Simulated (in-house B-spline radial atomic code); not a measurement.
# K⁻: ionisation energy by several methods

Aim: the ionisation energy of K⁻ by several methods, each as the difference of two self-consistent energies (K⁻ and the next ion, [Ar] 4s1).

Method: scalar-relativistic (X2C), several functionals, spin-polarised, exact exchange averaged over the configuration; spherical all-electron atom at the radial basis limit. Code: in-house B-spline radial atomic code version 1.

### 1 What is computed

| Item | Value |
| --- | --- |
| element | potassium (Z = 19) |
| charge | -1 |
| electrons | 20 |
| configuration | [Ar] 4s2 |
| nucleus | Fermi, rms radius 3.435 fm |

Outer shells as boxes (Hund's rule):

[Ar] 4s2
```
[Ar] core
4s [↑↓]
```

Where spins are not typed, each open shell is filled with up spins first.

The anion's configuration is assumed.

### 2 Hartree-Fock

Settings of the run:

```ini
Z = 19
electrons = 20.0
configuration = [Ar] 4s2
hamiltonian = x2c
method = hf
spin_polarised = True
nucleus = fermi
rms_radius = 3.4349
mass_number = 39
atomic_mass = 38.96370648482
speed_of_light = 137.035999084
exact_exchange = averaged over the configuration
```

The run is started by

```bash
> python run_scf.py task.json out
```

The settings of every run stand in task.json; they run in order.

### 3 TPSSh

Changes to the settings of step 2:

```diff
@@ -4,3 +4,3 @@
 hamiltonian = x2c
-method = hf
+method = tpssh
 spin_polarised = True
```

### 4 M06-2X

Changes to the settings of step 3:

```diff
@@ -4,3 +4,3 @@
 hamiltonian = x2c
-method = tpssh
+method = m062x
 spin_polarised = True
```

### 5 LC-ωPBE

Changes to the settings of step 4:

```diff
@@ -4,3 +4,3 @@
 hamiltonian = x2c
-method = m062x
+method = lc_wpbe
 spin_polarised = True
```

### 6 BHandHLYP

Changes to the settings of step 5:

```diff
@@ -4,3 +4,3 @@
 hamiltonian = x2c
-method = lc_wpbe
+method = bhandhlyp
 spin_polarised = True
```

### 7 CAM-B3LYP

Changes to the settings of step 6:

```diff
@@ -4,3 +4,3 @@
 hamiltonian = x2c
-method = bhandhlyp
+method = camb3lyp
 spin_polarised = True
```

**Question.** The tabulated electron affinity is 0.50147 eV (measured; CRC Handbook (2014) and Andersen). What does each method give, and which comes nearest?

As calculated:

| method | rung | total energy (hartree) | ΔSCF (eV) | −ε highest (eV) | ΔSCF less tabulated (eV) |
| --- | --- | --- | --- | --- | --- |
| TPSSh | global hybrid | -602.2656 | 0.521 | -0.535 (4s up) | +0.020 |
| M06-2X | global hybrid | -602.2704 | 0.574 | -0.069 (4s up) | +0.073 |
| BHandHLYP | global hybrid | -602.2587 | 0.398 | -0.162 (4s down) | -0.104 |
| LC-ωPBE | range-separated hybrid | -602.1139 | 0.412 | 0.650 (4s up) | -0.090 |
| CAM-B3LYP | range-separated hybrid | -602.2830 | 0.454 | 0.084 (4s down) | -0.047 |
| Hartree-Fock | Hartree-Fock | -601.4615 | -0.081 | 0.282 (4s up) | -0.582 |

**Reading.** The tabulated electron affinity is 0.50147 eV (measured; CRC Handbook (2014) and Andersen). TPSSh comes nearest (+0.020 eV) and Hartree-Fock is farthest (-0.582 eV, 116 %). Mean absolute error by rung (exchange-only levels left out): global hybrid 0.07 eV, range-separated hybrid 0.07 eV, Hartree-Fock 0.58 eV. Relativistic terms that these runs lack can be as large as the gaps between close methods, so the nearest may be so by luck. With TPSSh, M06-2X, BHandHLYP the last electron is unbound or reaches the edge of the box, so those values hang on the box.

**Sources of the measured values.**

From CRC Handbook (2014) and Andersen: electron affinity of K 0.50147 eV.

Timing: 6 timed runs behind this took 0.67 to 4 s of wall time each (median 1.6 s), on one thread (processor not recorded).
